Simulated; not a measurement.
# InSb: symmetry broken, then relaxed

The task, for InSb: relax the cell and break the symmetry and see whether a relaxation comes back.

Program: an electronic-structure code. Level of theory: DFT PBE, scalar-relativistic, plane waves, PAW. These are calculated values, not measurements.

### 1 The structure to begin with

It takes space group Pmm2 (No. 25, orthorhombic). Conventional cell: a = 3.041 Å, b = 6.147 Å, c = 3.139 Å, α = 90.00°, β = 90.00°, γ = 90.00°. In (site symmetry mm2) has 4 In at 3.04 to 3.14 Å and 2 Sb at 3.18 Å as nearest neighbours. Sb (site symmetry mm2) has 4 Sb at 3.04 to 3.14 Å and 2 In at 3.18 Å as nearest neighbours.

As a file:

```
In Sb
1.0
     3.04146    0.00000    0.00000
     0.00000    6.14685    0.00000
     0.00000    0.00000    3.13942
In Sb
1 1
Direct
  0.00000 0.00000 0.99752
  0.00000 0.50000 0.25248
```

The structure comes from the Materials Project (structure only).

### 2 A first look at the start

input.yaml

```yaml
crystal:
  lattice:
    - [3.041463, 0.0, 0.0]
    - [0.0, 6.14685, 0.0]
    - [0.0, 0.0, 3.139417]
  atoms:
    - { symbol: In, position: [0.0, 0.0, 0.997523] }
    - { symbol: Sb, position: [0.0, 0.5, 0.252477] }
basis:
  ecutwfc: 420
kpoints:
  mp_grid: { grid: [6, 4, 6] }
hamiltonian:
  xc: pbe
scf:
  occupations: { method: gaussian, width: 0.1 }
output:
  forces: true
  stress: true
  eigenvalues: true
```

Launch:

```sh
dft run input.yaml --threads 1 --pin off --max-ram 2560MiB --backend cpu --events-out ev --progress --plain --runs-dir out
```

What it wrote (excerpt; [...] marks lines left out):

```text
[...]
SCF converged after 7 iterations
Free energy (F): -12082.283380 eV
[...]
E sigma→0 (E₀):  -12082.280866 eV
Entropy (-TS):   -0.005028 eV (-2.514 meV/atom)
Fermi energy:    9.458796 eV
[...]
--- Forces (eV/Å), atoms counted from 1 ---
  atom   1  In     0.00000000    -0.00000000     0.02816546
  atom   2  Sb    -0.00000000     0.00000000    -0.02816760
[...]
--- Stress (GPa, compression-positive) ---
        1.866892      -0.000000       0.000000
       -0.000000       0.601145      -0.000000
        0.000000      -0.000000      -1.168833
  P = ⅓ Tr σ = 0.4331 GPa (4.331 kbar)
--- Band table (eV; the first three rows and the last of 48) ---
  k-point 0: bands = ["-19.7066", "-19.5520", "-19.5229", "-19.5034", "-19.4777", "-5.5718", "-5.3470", "-5.0431", "-4.9928", "-4.9255", "-2.1357", "2.5959", "4.9090", "13.1792", "13.9887", "14.6429", "16.1001", "17.8707"]
[...]
```

It took 3.2 s on 1 thread of Intel Xeon Platinum 8488C (Sapphire Rapids), shared host; peak memory 0.43 GiB.

From the probe: pressure 0.4 GPa, largest force 0.03 eV/Å, gap on this mesh none (metal). By this gap the next run takes a mesh of 14×8×14.

### 3 Full relaxation

input.yaml: that of step 2 with these lines changed.

```diff
@@ -11,3 +11,3 @@
 kpoints:
-  mp_grid: { grid: [6, 4, 6] }
+  mp_grid: { grid: [14, 8, 14] }
 hamiltonian:
@@ -20 +20,6 @@
   eigenvalues: true
+relax:
+  adjacent_minimum: "off"
+  f_tol: 0.005
+  max_steps: 80
+  cell: { stress_tol: 0.05 }
```

Launch:

```sh
dft run input.yaml --threads 1 --pin off --max-ram 2560MiB --backend cpu --events-out ev --progress --plain --runs-dir out
```

What it wrote:

```text
Warning: RAYON_NUM_THREADS=1 ignored (pool sized by the plan → 1); use --threads N
Engine: dft, x86_64-unknown-linux-gnu
Pseudopotentials: kind: paw
Pseudopotential: In, paw, valence charge 13, recommended cutoff 420 eV (normal), In.paw
Pseudopotential: Sb, paw, valence charge 15, recommended cutoff 420 eV (normal), Sb.paw
Functional definition: PBE
  parameter kappa = 0.804
  parameter beta = 0.06672455060314922
  exchange = pbe_x(kappa = kappa, mu = beta*pi^2/3)
  correlation = pbe_c(beta = beta)
Crystal: 2 atoms, lattice volume = 58.693 Å³
Basis set: ecut = 420 eV, 1161 PW (Γ), exchange–correlation on 48×90×48 points (8 copies of the dense FFT grid, shifted against one another)
Bands: 18, of which v1, the nominal top of the filled ones, is band 14 counted from 1 (13 counted from 0)
Symmetry: 4 space group operations
Space group: Pmm2 (ITA 25), of the structure as read, at distance tolerance 3.9e-5 Å
k-points: 320 of 1568 (time reversal used)
Non-local potential: In, projectors of the file, l = 0: 2, l = 1: 2, l = 2: 2, l = 3: 2
Non-local potential: Sb, projectors of the file, l = 0: 2, l = 1: 2, l = 2: 2, l = 3: 2
PAW form: soft (Blöchl's): semilocal exchange-correlation on the pseudo side does not see the compensation charge
PAW one-centre angular grid: In, 590 points (default); XC on 64 Gauss nodes
PAW one-centre angular grid: Sb, 590 points (default); XC on 64 Gauss nodes
Initial density: superposition of atomic densities (neutral atoms: chi_scale 0, normalization atom), corrected by the library's trained network
Initial wavefunctions: pseudopotential atomic-orbital guess
Functional: x = pbe(κ = 0.804, μ = 0.2195149727645171), c = pbe(β = 0.06672455060314922)
SCF iter   1: F=—  HF=-12082.196014 eV  |F-HF|=—  |Δ(HF+E_count)|=         —  Δρ=1.08e-3  dr2=1.63e-3  ethr=1.77e-3  ⟨swp⟩=5.6  Hψ=28530  notcnv=0
preconditioner: auto → Kerker (q_TF=auto, 2.412 Å⁻¹)  [metal: Δε(μ)=0.008 eV  Ē_g=13.781 eV  σ=0.100 eV  W_gap=0.04  n_scr=16 (ndim 8)  ℏωp=20.6 eV  f_vac=0.000  D(μ)=1.28/eV (n_scr^D=2)]
SCF iter   2: F=—  HF=-12082.194182 eV  |F-HF|=—  |Δ(HF+E_count)|=   1.83e-3  Δρ=7.37e-4  dr2=7.46e-4  ethr=5.83e-6  ⟨swp⟩=2.5  Hψ=12763  notcnv=0
SCF iter   3: F=—  HF=-12082.194154 eV  |F-HF|=—  |Δ(HF+E_count)|=   2.81e-5  Δρ=4.56e-4  dr2=9.80e-5  ethr=2.66e-6  ⟨swp⟩=2.0  Hψ=8531  notcnv=0
SCF iter   4: F=—  HF=-12082.194121 eV  |F-HF|=—  |Δ(HF+E_count)|=   3.34e-5  Δρ=2.37e-4  dr2=2.06e-5  ethr=3.50e-7  ⟨swp⟩=2.1  Hψ=8635  notcnv=0
SCF iter   5: F=—  HF=-12082.194113 eV  |F-HF|=—  |Δ(HF+E_count)|=   7.77e-6  Δρ=4.64e-5  dr2=1.18e-6  ethr=7.35e-8  ⟨swp⟩=2.0  Hψ=10202  notcnv=0
SCF iter   6: F=—  HF=-12082.194113 eV  |F-HF|=—  |Δ(HF+E_count)|=   3.38e-8  Δρ=2.78e-5  dr2=3.17e-7  ethr=4.23e-9  ⟨swp⟩=2.8  Hψ=9936  notcnv=0
SCF iter   7: F=-12082.194113 eV  HF=-12082.194113 eV  |F-HF|=3.10e-8  |Δ(HF+E_count)|=   1.11e-7  Δρ=8.86e-6  dr2=3.40e-8  ethr=3.57e-10  ⟨swp⟩=4.8  Hψ=20474  notcnv=0
SCF 1 converged in 7 iterations: F = -12082.194113 eV  dr2 = 3.40e-8
relax step   1: F+E_penalty+E_count = -12082.19411297 eV  Δ(F+E_penalty+E_count) = +0.000e0 eV  max|allowed force component| = 1.004e-2 eV/Å  Δτ_max = 0.0000 Å  P = +0.182 GPa  Ω = 58.693 Å³  (7 SCF iters, dr2 threshold 1.00e-7 eV, accepted)
Crystal: 2 atoms, lattice volume = 59.008 Å³
Basis set: ecut = 420 eV, 1177 PW (Γ), exchange–correlation on 48×90×48 points (8 copies of the dense FFT grid, shifted against one another)
Initial density: handed on by an earlier stage of this run
Initial wavefunctions: those handed on with the density
iter 1 solved again at ethr=8.82e-7 eV; its pass at ethr=3.10e-3 eV (dr2=2.47e-4 eV) is discarded
SCF iter   1: F=—  HF=-12082.194714 eV  |F-HF|=—  |Δ(HF+E_count)|=         —  Δρ=4.38e-4  dr2=2.62e-4  ethr=8.82e-7  ⟨swp⟩=3.0  Hψ=35165  notcnv=0
preconditioner: auto → Kerker (q_TF=auto, 2.410 Å⁻¹)  [metal: Δε(μ)=0.002 eV  Ē_g=13.755 eV  σ=0.100 eV  W_gap=0.01  n_scr=16 (ndim 8)  ℏωp=20.5 eV  f_vac=0.000  D(μ)=1.31/eV (n_scr^D=4)]
SCF iter   2: F=—  HF=-12082.194684 eV  |F-HF|=—  |Δ(HF+E_count)|=   3.07e-5  Δρ=2.60e-4  dr2=1.08e-4  ethr=8.82e-7  ⟨swp⟩=1.0  Hψ=5760  notcnv=0
SCF iter   3: F=—  HF=-12082.194663 eV  |F-HF|=—  |Δ(HF+E_count)|=   2.06e-5  Δρ=4.39e-5  dr2=2.69e-6  ethr=3.87e-7  ⟨swp⟩=1.6  Hψ=6045  notcnv=0
SCF iter   4: F=—  HF=-12082.194663 eV  |F-HF|=—  |Δ(HF+E_count)|=   4.21e-7  Δρ=2.11e-5  dr2=4.26e-7  ethr=9.61e-9  ⟨swp⟩=2.2  Hψ=8049  notcnv=0
SCF iter   5: F=-12082.194663 eV  HF=-12082.194663 eV  |F-HF|=6.21e-9  |Δ(HF+E_count)|=   3.75e-8  Δρ=4.74e-6  dr2=1.91e-8  ethr=7.14e-10  ⟨swp⟩=5.8  Hψ=24444  notcnv=0
SCF 2 converged in 5 iterations: F = -12082.194663 eV  dr2 = 1.91e-8
relax step   2: F+E_penalty+E_count = -12082.19466269 eV  Δ(F+E_penalty+E_count) = -5.497e-4 eV  max|allowed force component| = 7.583e-3 eV/Å  Δτ_max = 0.0092 Å  P = -0.062 GPa  Ω = 59.008 Å³  energy of the carried Pulay correction = -7.054e-5 eV  (5 SCF iters, dr2 threshold 2.00e-7 eV, accepted)
Crystal: 2 atoms, lattice volume = 58.909 Å³
iter 1 solved again at ethr=3.28e-7 eV; its pass at ethr=3.10e-3 eV (dr2=9.18e-5 eV) is discarded
SCF iter   1: F=—  HF=-12082.194913 eV  |F-HF|=—  |Δ(HF+E_count)|=         —  Δρ=5.41e-4  dr2=1.02e-4  ethr=3.28e-7  ⟨swp⟩=3.0  Hψ=35032  notcnv=0
preconditioner: auto → Kerker (q_TF=auto, 2.410 Å⁻¹)  [metal: Δε(μ)=0.016 eV  Ē_g=13.767 eV  σ=0.100 eV  W_gap=0.09  n_scr=16 (ndim 8)  ℏωp=20.5 eV  f_vac=0.000  D(μ)=1.30/eV (n_scr^D=2)]
SCF iter   2: F=—  HF=-12082.194897 eV  |F-HF|=—  |Δ(HF+E_count)|=   1.53e-5  Δρ=2.98e-4  dr2=3.44e-5  ethr=3.28e-7  ⟨swp⟩=2.1  Hψ=7831  notcnv=0
SCF iter   3: F=—  HF=-12082.194895 eV  |F-HF|=—  |Δ(HF+E_count)|=   1.89e-6  Δρ=5.17e-5  dr2=1.68e-6  ethr=1.23e-7  ⟨swp⟩=2.0  Hψ=9823  notcnv=0
SCF iter   4: F=—  HF=-12082.194896 eV  |F-HF|=—  |Δ(HF+E_count)|=   8.63e-8  Δρ=1.05e-5  dr2=8.34e-8  ethr=6.01e-9  ⟨swp⟩=2.8  Hψ=10399  notcnv=0
SCF iter   5: F=-12082.194896 eV  HF=-12082.194896 eV  |F-HF|=1.38e-9  |Δ(HF+E_count)|=   1.09e-8  Δρ=3.52e-6  dr2=9.90e-9  ethr=1.32e-10  ⟨swp⟩=5.6  Hψ=24021  notcnv=0
SCF 3 converged in 5 iterations: F = -12082.194896 eV  dr2 = 9.90e-9
relax step   3: F+E_penalty+E_count = -12082.19489552 eV  Δ(F+E_penalty+E_count) = -2.328e-4 eV  max|allowed force component| = 4.475e-3 eV/Å  Δτ_max = 0.0148 Å  P = +0.023 GPa  Ω = 58.909 Å³  energy of the carried Pulay correction = -4.841e-5 eV  (5 SCF iters, dr2 threshold 3.71e-8 eV, accepted)
[... from here on, the SCF cycles and remarks between the steps are left out ...]
relax step   4: F+E_penalty+E_count = -12082.19526280 eV  Δ(F+E_penalty+E_count) = -3.673e-4 eV  max|allowed force component| = 3.591e-3 eV/Å  Δτ_max = 0.0303 Å  P = +0.041 GPa  Ω = 58.963 Å³  energy of the carried Pulay correction = -6.061e-5 eV  (5 SCF iters, dr2 threshold 3.08e-8 eV, accepted)
relax step   5: F+E_penalty+E_count = -12082.19910029 eV  Δ(F+E_penalty+E_count) = -3.837e-3 eV  max|allowed force component| = 8.103e-3 eV/Å  Δτ_max = 0.1959 Å  P = +0.003 GPa  Ω = 59.458 Å³  energy of the carried Pulay correction = -1.706e-4 eV  (6 SCF iters, dr2 threshold 1.14e-7 eV, accepted)
relax step   6: F+E_penalty+E_count = -12082.19877397 eV  Δ(F+E_penalty+E_count) = +3.263e-4 eV  max|allowed force component| = 5.685e-3 eV/Å  Δτ_max = 0.1955 Å  P = -0.194 GPa  Ω = 59.906 Å³  energy of the carried Pulay correction = -2.697e-4 eV  (7 SCF iters, dr2 threshold 2.54e-8 eV, rejected (line search))
relax step   7: F+E_penalty+E_count = -12082.20047100 eV  Δ(F+E_penalty+E_count) = -1.371e-3 eV  max|allowed force component| = 3.876e-3 eV/Å  Δτ_max = 0.0930 Å  P = -0.022 GPa  Ω = 59.566 Å³  energy of the carried Pulay correction = -1.946e-4 eV  (9 SCF iters, accepted)
relax step   8: F+E_penalty+E_count = -12082.20030351 eV  Δ(F+E_penalty+E_count) = +1.675e-4 eV  max|allowed force component| = 4.397e-3 eV/Å  Δτ_max = 0.0989 Å  P = -0.046 GPa  Ω = 59.641 Å³  energy of the carried Pulay correction = -2.112e-4 eV  (6 SCF iters, dr2 threshold 2.83e-8 eV, rejected (line search))
relax step   9: F+E_penalty+E_count = -12082.20075120 eV  Δ(F+E_penalty+E_count) = -2.802e-4 eV  max|allowed force component| = 6.649e-4 eV/Å  Δτ_max = 0.0480 Å  P = +0.040 GPa  Ω = 59.492 Å³  energy of the carried Pulay correction = -1.784e-4 eV  (8 SCF iters, accepted)
relax step  10: F+E_penalty+E_count = -12082.20071721 eV  Δ(F+E_penalty+E_count) = +3.399e-5 eV  max|allowed force component| = 5.461e-4 eV/Å  Δτ_max = 0.0153 Å  P = -0.045 GPa  Ω = 59.624 Å³  energy of the carried Pulay correction = -2.076e-4 eV  (5 SCF iters, dr2 threshold 2.35e-8 eV, rejected (line search))
relax step  11: F+E_penalty+E_count = -12082.20076227 eV  Δ(F+E_penalty+E_count) = -1.108e-5 eV  max|allowed force component| = 1.065e-4 eV/Å  Δτ_max = 0.0074 Å  P = -0.001 GPa  Ω = 59.555 Å³  energy of the carried Pulay correction = -1.923e-4 eV  (7 SCF iters, accepted)
Initial wavefunctions: pseudopotential atomic-orbital guess (no wavefunctions were taken with the density)
iter 1 solved again at ethr=1.92e-7 eV; its pass at ethr=3.10e-3 eV (dr2=5.38e-5 eV) is discarded
SCF iter   1: F=—  HF=-12082.200940 eV  |F-HF|=—  |Δ(HF+E_count)|=         —  Δρ=3.26e-5  dr2=9.95e-8  ethr=1.92e-7  ⟨swp⟩=3.0  Hψ=44028  notcnv=0
preconditioner: auto → Kerker (q_TF=auto, 2.406 Å⁻¹)  [metal: Δε(μ)=0.019 eV  Ē_g=13.798 eV  σ=0.100 eV  W_gap=0.11  n_scr=16 (ndim 8)  ℏωp=20.4 eV  f_vac=0.000  D(μ)=1.01/eV (n_scr^D=2)]
SCF iter   2: F=—  HF=-12082.200943 eV  |F-HF|=—  |Δ(HF+E_count)|=   2.34e-6  Δρ=1.66e-5  dr2=2.42e-8  ethr=3.55e-10  ⟨swp⟩=2.2  Hψ=10193  notcnv=0
SCF iter   3: F=—  HF=-12082.200943 eV  |F-HF|=—  |Δ(HF+E_count)|=   1.27e-7  Δρ=3.26e-6  dr2=1.34e-9  ethr=8.65e-11  ⟨swp⟩=2.0  Hψ=8464  notcnv=0
SCF iter   4: F=—  HF=-12082.200943 eV  |F-HF|=—  |Δ(HF+E_count)|=   3.53e-9  Δρ=2.32e-7  dr2=3.36e-11  ethr=4.79e-12  ⟨swp⟩=2.0  Hψ=8603  notcnv=0
SCF iter   5: F=-12082.200943 eV  HF=-12082.200943 eV  |F-HF|=3.64e-12  |Δ(HF+E_count)|=  1.64e-11  Δρ=6.71e-8  dr2=3.76e-12  ethr=1.00e-12  ⟨swp⟩=6.6  Hψ=26861  notcnv=0
SCF 12 converged in 5 iterations: F = -12082.200943 eV  dr2 = 3.76e-12
relax step  12: F+E_penalty+E_count = -12082.20094270 eV  Δ(F+E_penalty+E_count) = -1.804e-4 eV  max|allowed force component| = 1.065e-4 eV/Å  Δτ_max = 0.0000 Å  P = -0.003 GPa  Ω = 59.555 Å³  stress off target by 5.71e-3 GPa  SCF on the basis re-selected at this cell (its energy is not comparable with the rows above)  (5 SCF iters)
basis re-selected at this cell: Δ(F+E_penalty+E_count) = -1.804e-4 eV, ΔP = -0.002 GPa vs the last step (what re-selecting the basis moved, of the pressure what is left beyond the Pulay correction that the steps carried, after the strain that the cell walked since its last selection, with what the two solves' SCF thresholds leave and, on support functions, any second-order correction that the steps lacked; it is no measure of the basis error at this ecutwfc). This SCF's stress stands 5.71e-3 GPa from its target on what of the cell is left free (relax.cell.stress_tol is 5.00e-2 GPa) and its largest allowed force component is 1.06e-4 eV/Å (relax.f_tol is 5.00e-3 eV/Å): within both
SCF converged after 5 iterations
Free energy (F): -12082.200943 eV
Harris-Foulkes:  -12082.200943 eV  (|F-HF|=3.64e-12)
Internal energy: -12082.195882 eV  (E = F + TS)
E sigma→0 (E₀):  -12082.198413 eV
Entropy (-TS):   -0.005060 eV (-2.530 meV/atom)
Fermi energy:    9.155761 eV
--- Per-component energies (eV) ---
  E_band       = -214.532912
  E_kinetic    = 447.679415
  E_local      = -2777.908114  (includes V_loc(G=0)·N_el)
  E_nonlocal   = 728.174481
  E_hartree    = 1188.479612
  E_xc         = -353.795994
  E_vxc        = -195.427985  (∫ρ·V_xc dr)
  E_paw        = -8727.862612  (= ΣΔE_a)
  E_vpaw       = -794.009913  (= ΣTr[D̂ρ^β])
  E_aug_tail   = 0.000024  (compensation charges beyond the density's cutoff)
  E_ewald      = -2586.962695
  E_smearing   = -0.005060  (= −TS)
  E_closure    = -0.000000  (closes the sum)
  Σ components = -12082.200943   (vs F -12082.200943, Δ=0.00e0)
--- Forces (eV/Å), atoms counted from 1 ---
  atom   1  In    -0.00000000    -0.00000000     0.00010646
  atom   2  Sb     0.00000000     0.00000000    -0.00010649
  max |Σ_I F_I| component: 2.46e-8 eV/Å
--- Stress (GPa, compression-positive) ---
       -0.005709       0.000000      -0.000000
        0.000000      -0.002044      -0.000000
       -0.000000      -0.000000      -0.002377
  P = ⅓ Tr σ = -0.0034 GPa (-0.034 kbar)
--- Band table (eV; the first three rows and the last of 320) ---
  k-point 0: bands = ["-19.9448", "-19.8169", "-19.7628", "-19.7483", "-19.7483", "-5.7855", "-5.5702", "-5.2289", "-5.2288", "-5.1471", "-2.3136", "2.3585", "4.6710", "13.3123", "13.3149", "14.2695", "17.1462", "17.6327"]
  k-point 1: bands = ["-19.9388", "-19.8143", "-19.7651", "-19.7509", "-19.7481", "-5.7684", "-5.5600", "-5.2404", "-5.2279", "-5.1559", "-2.2373", "2.4374", "4.7489", "12.3757", "13.3885", "14.3517", "16.8433", "17.4784"]
  k-point 2: bands = ["-19.9233", "-19.8062", "-19.7715", "-19.7582", "-19.7475", "-5.7267", "-5.5251", "-5.2728", "-5.2252", "-5.1803", "-2.0097", "2.6759", "4.9779", "10.6511", "13.6115", "14.5873", "15.0518", "17.7242"]
  k-point 319: bands = ["-19.8652", "-19.7947", "-19.7946", "-19.7240", "-19.6911", "-5.5832", "-5.4216", "-5.4215", "-5.2346", "-4.9623", "3.0530", "6.5589", "6.5602", "7.5514", "9.4594", "9.4603", "12.3136", "13.6974"]
--- Relaxed structure (11 steps of the walk, 8 accepted, 1 SCFs on fresh bases) ---
  F+E_penalty+E_count = -12082.20094270 eV   max|allowed force component| = 1.065e-4 eV/Å   (the final SCF, on the basis selected at the relaxed cell)
  cell:  # Å, volume = 59.5554 Å³
    - [3.0910246295769754, -5.1401906135967506e-18, -4.7673731295322874e-32]
    - [-1.038841527027854e-17, 6.233826131019658, 3.0462465341741217e-32]
    - [-4.920912155826609e-32, 1.5558274816495145e-32, 3.0907489293268764]
  atoms:
    - { symbol: In, position: [-9.957460727120241e-33, -5.727877985607093e-35, 1.124571058120668] }
    - { symbol: Sb, position: [9.700548915953269e-33, 0.5, 0.12542894187933204] }
```

It took 4.6 min on 1 thread of Intel Xeon Platinum 8488C (Sapphire Rapids), shared host; peak memory 0.72 GiB.

The steps of the relaxation:

```
step  energy from step 1 (eV/cell)  largest force component (eV/Å)  pressure (GPa)  volume (Å³)
   1                        0.0000                          0.0100            0.18        58.69
   2                       -0.0006                          0.0076           -0.06        59.01
   3                       -0.0008                          0.0045            0.02        58.91
   4                       -0.0012                          0.0036            0.04        58.96
   5                       -0.0050                          0.0081            0.00        59.46
   6                       -0.0047                          0.0057           -0.19        59.91
   7                       -0.0064                          0.0039           -0.02        59.57
   8                       -0.0062                          0.0044           -0.05        59.64
   9                       -0.0066                          0.0007            0.04        59.49
  10                       -0.0066                          0.0005           -0.05        59.62
  11                       -0.0066                          0.0001            0.00        59.56
  12                       -0.0068                          0.0001            0.00        59.56
```

Step 1 is the start. Step 12 repeats the geometry before it on a plane-wave basis chosen anew for that cell, so its energy need not be comparable with the rows above. Steps 6, 8, 10 were tried and not accepted.

|  | before | after | change |
| --- | --- | --- | --- |
| a (Å) | 3.041 | 3.091 | +1.6 % |
| b (Å) | 6.147 | 6.234 | +1.4 % |
| c (Å) | 3.139 | 3.091 | -1.6 % |
| volume (Å³/atom) | 29.35 | 29.78 | +1.5 % |
| shortest distance (Å) | 3.041 | 3.091 | +1.6 % |
| space group (0.01 Å) | Pmm2 | P4/mmm | changed |

Forces and stress were held to the start's 4 operations: a distortion of lower symmetry was not tested.

[end of part 1 of 2]
